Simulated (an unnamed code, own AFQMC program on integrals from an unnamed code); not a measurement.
# ScB (triplet): AFQMC on the coupled-cluster ladder at distance Sc1–B2 = 4.037 Å, def2-TZVP

How near does AFQMC come to the top of the ladder for ScB (triplet)?

Method: def2-TZVP, frozen cores; program: unnamed code, Gaussian basis, and an in-house AFQMC program on its integrals; all values are calculated.

To be run: PBE (unrestricted); CCSD(T) on UHF; CCSDT(Q) on UHF; r2SCAN (unrestricted); PBE0 (unrestricted); B3LYP (unrestricted); wB97M-V (unrestricted); B2PLYP (unrestricted); Phaseless AFQMC, CISD trial on UHF.

3 further runs of the same task are left out: 3 that didn't finish.

## Step 1: The system

The geometry derives from a PBE0/def2-TZVP stationary point (not a proven minimum). One bond is set to the value named and the two fragments are kept rigid.

2 atoms, charge 0, spin multiplicity 3.

Atoms are counted from 1 here; the program's logs count them from 0.

No contacts short enough for the rule that draws bonds.

Coordinates:

```
Sc    0.0000    0.0000    0.0000
B     0.0000    0.0000    4.0370
```

## Step 2: PBE (unrestricted)

in.yaml reads:

```yaml
crystal:
  periodic: [false, false, false]
  atoms:
    - {symbol: Sc, position_ang: [0.000000, 0.000000, 0.000000]}
    - {symbol: B, position_ang: [0.000000, 0.000000, 4.037000]}
basis:
  gaussian: {orbitals: def2-TZVP}
magnetization: {spin_polarized: true, initial_magnetization: 2}
hamiltonian: {xc: {name: PBE}}
output: {orbitals: {seedname: orbitals}}
```

On the command line:

```console
> dft run in.yaml --threads 1 --pin off --events-out ev --progress --plain --max-ram 8192MiB --backend cpu
```

Standard output:

```text
Functional definition: PBE
  name "PBE"
  cite "Perdew, Burke & Ernzerhof, Phys. Rev. Lett. 77, 3865 (1996) doi:10.1103/PhysRevLett.77.3865"
  parent pbe
  parameter kappa = 0.804
  parameter beta = 0.06672455060314922
  exchange = pbe_x(kappa = kappa, mu = beta*pi^2/3)
  correlation = pbe_c(beta = beta)
617 factors; their error is unknown
mean field evaluation 1: about -21325.4418 eV, gradient 7.3e1 eV
mean field evaluation 2: about -21017.7750 eV, gradient 1.8e2 eV
mean field evaluation 4: about -21297.5334 eV, gradient 5.9e1 eV
mean field evaluation 8: about -21329.4042 eV, gradient 4.7e1 eV
mean field evaluation 16: about -21361.0404 eV, gradient 1.7e-1 eV
mean field evaluation 32: about -21361.0036 eV, gradient 2.2e-3 eV
mean field evaluation 64: about -21360.9434 eV, gradient 6.7e-4 eV
mean field evaluation 96: about -21359.9052 eV, gradient 4.4e0 eV
mean field evaluation 128: about -21355.5424 eV, gradient 2.2e1 eV
mean field evaluation 160: about -21360.9864 eV, gradient 9.4e-1 eV
mean field evaluation 192: about -21361.0032 eV, gradient 5.7e-2 eV
mean field evaluation 224: about -21360.0196 eV, gradient 8.6e0 eV
mean field evaluation 256: about -21360.9485 eV, gradient 2.2e-1 eV
mean field evaluation 288: about -21361.0014 eV, gradient 2.0e-3 eV
mean field evaluation 320: about -21360.1440 eV, gradient 8.0e-1 eV
mean field -21361.00354144 eV, -785.0024011396 hartree, gradient 2.2e-6 eV, S^2 2.279577; 17 other end points of the search recorded, 0 dependent functions left out
reference -21361.00357806 eV, -785.0024024853 hartree; 14, 12 occupied and 62, 64 virtual orbitals, 617 factors
Total energy: -21361.00357806 eV, -785.0024024853 hartree
```

Wall time 45 s (1 thread of AMD EPYC 7R13 (Zen 3), shared host); peak memory 1.7 GiB.

From the report: ⟨S²⟩ of the determinant 2.280 (pure triplet: 2.00).

## Step 3: CCSD(T) on UHF

in.yaml: that of step 2 with these lines changed.

```diff
@@ -8,3 +8,2 @@
 magnetization: {spin_polarized: true, initial_magnetization: 2}
-hamiltonian: {xc: {name: PBE}}
-output: {orbitals: {seedname: orbitals}}
+correlation: {method: ccsd_t, electrons: outside_noble_gas, hamiltonian_folder: ham}
```

On the command line:

```console
> dft run in.yaml --threads 1 --pin off --events-out ev --progress --plain --max-ram 24576MiB --backend cuda --devices 0, --max-vram 18GiB
```

Standard output, shortened:

```text
Functional definition: HF
  name "HF"
  cite "Fock, Z. Phys. 61, 126 (1930) doi:10.1007/BF01340294"
  parent pbe
[...]
629 factors; integrals over basis functions are off by at most 4.3e-4 eV
[...]
mean field -21340.72008573 eV, -784.2569978909 hartree, gradient 1.6e-10 eV, S^2 2.252557; 46 other end points of the search recorded, 0 dependent functions left out
determinant -21340.72008573 eV, -784.2569978909 hartree, with singles and doubles -21343.61029320 eV, -784.3632110564 hartree
determinant -21340.70799565 eV, -784.2565535887 hartree, with singles and doubles -21343.60674828 eV, -784.3630807832 hartree
determinant -21340.70689032 eV, -784.2565129684 hartree, with singles and doubles -21343.61610768 eV, -784.3634247345 hartree
determinant -21340.69902720 eV, -784.2562240042 hartree, with singles and doubles -21343.60604302 eV, -784.3630548652 hartree
[...]
determinant -21340.69317325 eV, -784.2560088754 hartree, with singles and doubles -21343.51237101 eV, -784.3596124822 hartree
determinant -21340.68433442 eV, -784.2556840544 hartree, with singles and doubles -21343.50638139 eV, -784.3593923680 hartree
determinant -21339.25024303 eV, -784.2029821681 hartree, with singles and doubles -21343.34635038 eV, -784.3535113369 hartree
[...]
10 core orbitals not correlated: weight in the atoms' cores, before any rotation towards them, 1.000 or more for the frozen orbitals, at most 0.000 for the correlated occupied ones
reference -21340.69814412 eV, -784.2561915516 hartree; 4, 2 occupied and 62, 64 virtual orbitals, 629 factors
second order -1.97898896 eV of doubles, -0.00000000 eV of singles
cycle   1  -2.84117863 eV  change   -1.1e-6 eV  update   1.0e-5
cycle   2  -2.84117893 eV  change   -2.9e-7 eV  update   7.2e-6
perturbative correction -0.08246263 eV, -0.0030304459 hartree
Total energy: -21343.62178568 eV, -784.3636333973 hartree
```

Run time: 86 s. Hardware: 1 × NVIDIA H100 80GB HBM3 with 1 thread of AMD EPYC 7R13 (Zen 3), shared host; peak host memory 1.7 GiB.

From the report: ⟨S²⟩ of the determinant 2.026 (pure triplet: 2.00); correlation -2.9236 eV; T1 0.028; largest double amplitude 0.12.

This run also writes the integrals to the folder ham.

## Step 4: CCSDT(Q) on UHF

in.yaml: that of step 3 with these lines changed.

```diff
@@ -8,2 +8,2 @@
 magnetization: {spin_polarized: true, initial_magnetization: 2}
-correlation: {method: ccsd_t, electrons: outside_noble_gas, hamiltonian_folder: ham}
+correlation: {method: ccsdt_q, electrons: outside_noble_gas}
```

Launched as before.

Standard output, shortened:

```text
Functional definition: HF
  name "HF"
  cite "Fock, Z. Phys. 61, 126 (1930) doi:10.1007/BF01340294"
  parent pbe
[...]
1098 factors; integrals over basis functions are off by at most 1.2e-7 eV
[...]
mean field -21340.72008984 eV, -784.2569980421 hartree, gradient 3.5e-11 eV, S^2 2.252560; 45 other end points of the search recorded, 0 dependent functions left out
determinant -21340.72008984 eV, -784.2569980421 hartree, with singles and doubles -21343.60964301 eV, -784.3631871624 hartree
determinant -21340.70799895 eV, -784.2565537099 hartree, with singles and doubles -21343.60603992 eV, -784.3630547512 hartree
determinant -21340.70689503 eV, -784.2565131418 hartree, with singles and doubles -21343.61536597 eV, -784.3633974774 hartree
determinant -21340.69903173 eV, -784.2562241707 hartree, with singles and doubles -21343.60553167 eV, -784.3630360733 hartree
[...]
determinant -21340.69317678 eV, -784.2560090052 hartree, with singles and doubles -21343.51237661 eV, -784.3596126882 hartree
determinant -21340.68433896 eV, -784.2556842213 hartree, with singles and doubles -21343.50638789 eV, -784.3593926068 hartree
determinant -21339.25024546 eV, -784.2029822575 hartree, with singles and doubles -21343.34635560 eV, -784.3535115284 hartree
10 core orbitals not correlated: weight in the atoms' cores, before any rotation towards them, 1.000 or more for the frozen orbitals, at most 0.000 for the correlated occupied ones
reference -21340.69814739 eV, -784.2561916717 hartree; 4, 2 occupied and 62, 64 virtual orbitals, 1098 factors
second order -1.97899483 eV of doubles, -0.00000000 eV of singles
cycle   1  -2.47014239 eV  change   -4.9e-1 eV  update   9.3e-2
[...]
cycle  15  -2.95857008 eV  change    2.2e-8 eV  update   3.9e-7
perturbative correction -0.00259157 eV, -0.0000952385 hartree
Total energy: -21343.65930903 eV, -784.3650123551 hartree
```

It took 2.2 min on 1 × NVIDIA H100 80GB HBM3 with 1 thread of AMD EPYC 7R13 (Zen 3), shared host; peak host memory 1.7 GiB.

From the report: ⟨S²⟩ of the determinant 2.026 (pure triplet: 2.00); correlation -2.9612 eV; T1 0.030; largest double amplitude 0.13.

## Step 5: r2SCAN (unrestricted)

in.yaml: that of step 4 with these lines changed.

```diff
@@ -8,2 +8,2 @@
 magnetization: {spin_polarized: true, initial_magnetization: 2}
-correlation: {method: ccsdt_q, electrons: outside_noble_gas}
+hamiltonian: {xc: {name: r2SCAN}}
```

On the command line:

```console
> dft run in.yaml --threads 1 --pin off --events-out ev --progress --plain --max-ram 8192MiB --backend cpu
```

Standard output, shortened:

```text
Functional definition: r2SCAN
  name "r2SCAN"
  cite "Furness, Kaplan, Ning, Perdew & Sun, J. Phys. Chem. Lett. 11, 8208 (2020) doi:10.1021/acs.jpclett.0c02405"
  cite "Furness, Kaplan, Ning, Perdew & Sun, J. Phys. Chem. Lett. 11, 9248 (2020) doi:10.1021/acs.jpclett.0c03077"
  parent r2scan
[...]
617 factors; their error is unknown
[...]
mean field -21366.69812521 eV, -785.2116732334 hartree, gradient 4.7e-6 eV, S^2 2.528074; 42 other end points of the search recorded, 0 dependent functions left out
reference -21366.69815396 eV, -785.2116742899 hartree; 14, 12 occupied and 62, 64 virtual orbitals, 617 factors
Total energy: -21366.69815396 eV, -785.2116742899 hartree
```

It took 4.7 min on 1 thread of AMD EPYC 7R13 (Zen 3), shared host; peak memory 1.7 GiB.

From the report: ⟨S²⟩ of the determinant 2.528 (pure triplet: 2.00). The determinant is far from a pure spin state, so its energy mixes those of several spin states (harmless only where they are near-degenerate, as at dissociation).

## Step 6: PBE0 (unrestricted)

in.yaml: that of step 5 with these lines changed.

```diff
@@ -8,2 +8,3 @@
 magnetization: {spin_polarized: true, initial_magnetization: 2}
-hamiltonian: {xc: {name: r2SCAN}}
+hamiltonian: {xc: {name: PBE0}}
+output: {orbitals: {seedname: orbitals}}
```

Same command.

Standard output, shortened:

```text
Functional definition: PBE0
  name "PBE0"
  cite "Adamo & Barone, J. Chem. Phys. 110, 6158 (1999) doi:10.1063/1.478522"
  cite "Perdew, Burke & Ernzerhof, Phys. Rev. Lett. 77, 3865 (1996) doi:10.1103/PhysRevLett.77.3865"
  parent pbe
[...]
722 factors; their error is unknown
[...]
mean field -21362.11764915 eV, -785.0433438428 hartree, gradient 7.8e-6 eV, S^2 2.155436; 3 other end points of the search recorded, 0 dependent functions left out
reference -21362.11767640 eV, -785.0433448441 hartree; 14, 12 occupied and 62, 64 virtual orbitals, 722 factors
Total energy: -21362.11767640 eV, -785.0433448441 hartree
```

Wall time 20 s (1 thread of AMD EPYC 7R13 (Zen 3), shared host); peak memory 1.7 GiB.

From the report: ⟨S²⟩ of the determinant 2.155 (pure triplet: 2.00).

## Step 7: B3LYP (unrestricted)

in.yaml: that of step 6 with these lines changed.

```diff
@@ -8,3 +8,2 @@
 magnetization: {spin_polarized: true, initial_magnetization: 2}
-hamiltonian: {xc: {name: PBE0}}
-output: {orbitals: {seedname: orbitals}}
+hamiltonian: {xc: {name: B3LYP}}
```

Same command.

Standard output, shortened:

```text
Functional definition: B3LYP
  name "B3LYP"
  cite "Stephens, Devlin, Chabalowski & Frisch, J. Phys. Chem. 98, 11623 (1994) doi:10.1021/j100096a001"
  cite "Becke, Phys. Rev. A 38, 3098 (1988) doi:10.1103/PhysRevA.38.3098"
  cite "Lee, Yang & Parr, Phys. Rev. B 37, 785 (1988) doi:10.1103/PhysRevB.37.785"
  cite "Vosko, Wilk & Nusair, Can. J. Phys. 58, 1200 (1980) doi:10.1139/p80-159"
[...]
722 factors; their error is unknown
[...]
mean field -21369.09435210 eV, -785.2997329475 hartree, gradient 1.5e-6 eV, S^2 2.105114; 23 other end points of the search recorded, 0 dependent functions left out
reference -21369.09454850 eV, -785.2997401649 hartree; 14, 12 occupied and 62, 64 virtual orbitals, 722 factors
Total energy: -21369.09454850 eV, -785.2997401649 hartree
```

Wall time 2 min (1 thread of AMD EPYC 7R13 (Zen 3), shared host); peak memory 1.7 GiB.

From the report: ⟨S²⟩ of the determinant 2.105 (pure triplet: 2.00).

## Step 8: wB97M-V (unrestricted)

in.yaml: that of step 7 with these lines changed.

```diff
@@ -8,2 +8,3 @@
 magnetization: {spin_polarized: true, initial_magnetization: 2}
-hamiltonian: {xc: {name: B3LYP}}
+hamiltonian: {xc: {name: wB97M-V}}
+output: {orbitals: {seedname: orbitals}}
```

Launched as before.

Standard output, shortened:

```text
Functional definition: wB97M-V
  name "wB97M-V"
  cite "Mardirossian & Head-Gordon, J. Chem. Phys. 144, 214110 (2016) doi:10.1063/1.4952647"
  cite "Becke, J. Chem. Phys. 107, 8554 (1997) doi:10.1063/1.475007"
  cite "Vydrov & Van Voorhis, J. Chem. Phys. 133, 244103 (2010) doi:10.1063/1.3521275"
  # Of w^i u^j: cxij and so on, Table III.
[...]
  gx(w, u) = 1 - cx + cx01*u + cx10*w
  gss(w, u) = css00 + css04*u^4 + css10*w + css20*w^2 + css43*w^4*u^3
  gos(w, u) = cos00 + cos10*w + (cos20 + cos21*u)*w^2 + (cos60 + cos61*u)*w^6
[...]
      + integral(e_c_pw_mod_opposite_spin*gos(b97_w_opposite, b97_u_opposite)) + vv10(b, c)
686 factors; their error is unknown
144 factors; integrals over basis functions are off by at most 1.3e-4 eV
[...]
mean field -21367.04230942 eV, -785.2243217699 hartree, gradient 4.7e-6 eV, S^2 2.007158; 3 other end points of the search recorded, 0 dependent functions left out
reference -21367.04234869 eV, -785.2243232130 hartree; 14, 12 occupied and 62, 64 virtual orbitals, 686 factors
Total energy: -21367.04234869 eV, -785.2243232130 hartree
```

Run time: 55 s. Hardware: 1 thread of AMD EPYC 7R13 (Zen 3), shared host; peak memory 1.7 GiB.

From the report: ⟨S²⟩ of the determinant 2.007 (pure triplet: 2.00).

## Step 9: B2PLYP (unrestricted)

in.yaml: that of step 8 with these lines changed.

```diff
@@ -8,3 +8,3 @@
 magnetization: {spin_polarized: true, initial_magnetization: 2}
-hamiltonian: {xc: {name: wB97M-V}}
-output: {orbitals: {seedname: orbitals}}
+hamiltonian: {xc: {name: B2PLYP}}
+correlation: {electrons: outside_noble_gas}
```

Same command.

Standard output, shortened:

```text
Functional definition: B2PLYP
  name "B2PLYP"
  cite "Grimme, J. Chem. Phys. 124, 034108 (2006) doi:10.1063/1.2148954"
  cite "Becke, Phys. Rev. A 38, 3098 (1988) doi:10.1103/PhysRevA.38.3098"
  cite "Lee, Yang & Parr, Phys. Rev. B 37, 785 (1988) doi:10.1103/PhysRevB.37.785"
[...]
629 factors; integrals over basis functions are off by at most 4.3e-4 eV
[...]
mean field -21360.84717773 eV, -784.9966548794 hartree, gradient 1.6e-9 eV, S^2 2.023488; 6 other end points of the search recorded, 0 dependent functions left out
10 core orbitals not correlated: weight in the atoms' cores, before any rotation towards them, 1.000 or more for the frozen orbitals, at most 0.000 for the correlated occupied ones
reference -21360.84729930 eV, -784.9966593470 hartree; 4, 2 occupied and 62, 64 virtual orbitals, 629 factors
second order -2.68410858 eV of doubles, -0.00000000 eV of singles
Total energy: -21361.57200862 eV, -785.0232919232 hartree
```

It took 48 s on 1 thread of AMD EPYC 7R13 (Zen 3), shared host; peak memory 1.7 GiB.

From the report: ⟨S²⟩ of the determinant 2.023 (pure triplet: 2.00).

## Step 10: Phaseless AFQMC, CISD trial on UHF

It reads the integrals that the CCSD(T) run on this determinant wrote.

On the command line:

```console
> afqmc ham --method phaseless --trial cisd --walkers 4000 --populations 20 --least-time 60 --time-step 0.005 --steps-per-block 50 --equilibration-blocks 40 --max-blocks 4000 --target-error 0.00029 --factor-cut 1e-05 --start spin_pure --seed 9437 --release-times 0.24,0.6,1.2,2,3,4.2 --release-step 0.04 --release-every 3 --taylor-order 6
```

Standard output:

```text
orbitals 66  electrons 4 2  factors 474 of 629
reference energy -784.25619155 Eh
CCSD correlation -0.10441150 Eh in 28 cycles, weight of the determinant in the CISD state 0.8538
energy of the start -784.360184 Eh
 block  time / (1/Eh)  mean weight  energy / Eh
     1     0.250  1.0000  -784.359672
     2     0.500  1.0000  -784.359741
     3     0.750  1.0000  -784.360047
     4     1.000  0.9999  -784.360405
     5     1.250  0.9999  -784.360743
     6     1.500  0.9999  -784.361199
     7     1.750  1.0000  -784.361567
     8     2.000  0.9999  -784.361645
     9     2.250  1.0000  -784.361962
    10     2.500  0.9998  -784.362102
    11     2.750  1.0000  -784.362401
    13     3.250  0.9999  -784.362814
    15     3.750  1.0000  -784.363342
    17     4.250  0.9998  -784.363194
    19     4.750  1.0001  -784.363096
    21     5.250  0.9998  -784.363374
    23     5.750  0.9997  -784.363341
    25     6.250  0.9999  -784.363426
    27     6.750  0.9996  -784.363332
    29     7.250  0.9998  -784.363436
    31     7.750  0.9997  -784.363638
    33     8.250  0.9999  -784.364254
    35     8.750  1.0000  -784.363986
    37     9.250  0.9996  -784.363651
    39     9.750  1.0000  -784.363305
    41    10.250  1.0000  -784.363374
    43    10.750  1.0000  -784.364022
    45    11.250  1.0001  -784.363765
    47    11.750  1.0002  -784.364344
    49    12.250  0.9999  -784.364083
    51    12.750  1.0000  -784.364076
    53    13.250  0.9997  -784.364553
    55    13.750  1.0002  -784.364389
    57    14.250  0.9999  -784.364082
    59    14.750  1.0001  -784.363878
    61    15.250  0.9997  -784.363787
    63    15.750  1.0001  -784.363930
    65    16.250  1.0001  -784.363424
    67    16.750  1.0001  -784.363885
    69    17.250  0.9994  -784.364008
    71    17.750  1.0003  -784.363248
    73    18.250  0.9993  -784.363672
    75    18.750  1.0001  -784.363820
    77    19.250  0.9997  -784.363520
    79    19.750  0.9998  -784.363847
    81    20.250  1.0002  -784.363828
    83    20.750  1.0002  -784.364362
    85    21.250  0.9999  -784.363321
    87    21.750  0.9996  -784.363410
    89    22.250  0.9998  -784.363155
error from the spread of 20 populations
released: time / (1/Eh)  energy / Eh  error  mean overlap
  0.24  -784.364024  0.000085  0.9995
  0.60  -784.364262  0.000111  0.9982
  1.20  -784.364265  0.000083  0.9979
  2.00  -784.364563  0.000091  0.9875
  3.00  -784.364980  0.000158  0.9807
  4.20  -784.364876  0.000258  0.9754
energy -784.363743 +/- 0.000127 Eh
```

Energy -21343.6248 ± 0.0034 eV. Caveats: constraint bias not in the error.

## Step 11: AFQMC on the ladder

On the UHF determinant, counted from CCSDT(Q) (a yardstick, not exact):

```csv
level,energy (eV),from CCSDT(Q) (kcal/mol),statistical error (kcal/mol)
HF,-21340.6981,+68.29,
MP2,-21342.6771,+22.65,
CCSD,-21343.5393,+2.77,
CCSD(T),-21343.6218,+0.87,
CCSDT(Q),-21343.6593,0.00,
"Phaseless AFQMC, CISD trial, step 0.005, 4000 walkers",-21343.6248,+0.80,0.08
```

The functionals' totals stand on their own zeros and serve differences with other points: PBE -21361.004 eV; r2SCAN -21366.698 eV; PBE0 -21362.118 eV; B3LYP -21369.095 eV; wB97M-V -21367.042 eV; B2PLYP -21361.572 eV.

## Step 12: Results

| quantity | value |
| --- | --- |
| CCSD(T) on UHF from CCSDT(Q) | +0.87 kcal/mol |
| Phaseless AFQMC, CISD trial on UHF from CCSDT(Q) | +0.80 ± 0.08 kcal/mol |

**Reading.** On UHF the phaseless walk with the CISD trial lies +0.80 kcal/mol from CCSDT(Q), 10 times its error bar. Error bars are statistical and leave out the constraint, the time step and what remains of the start.
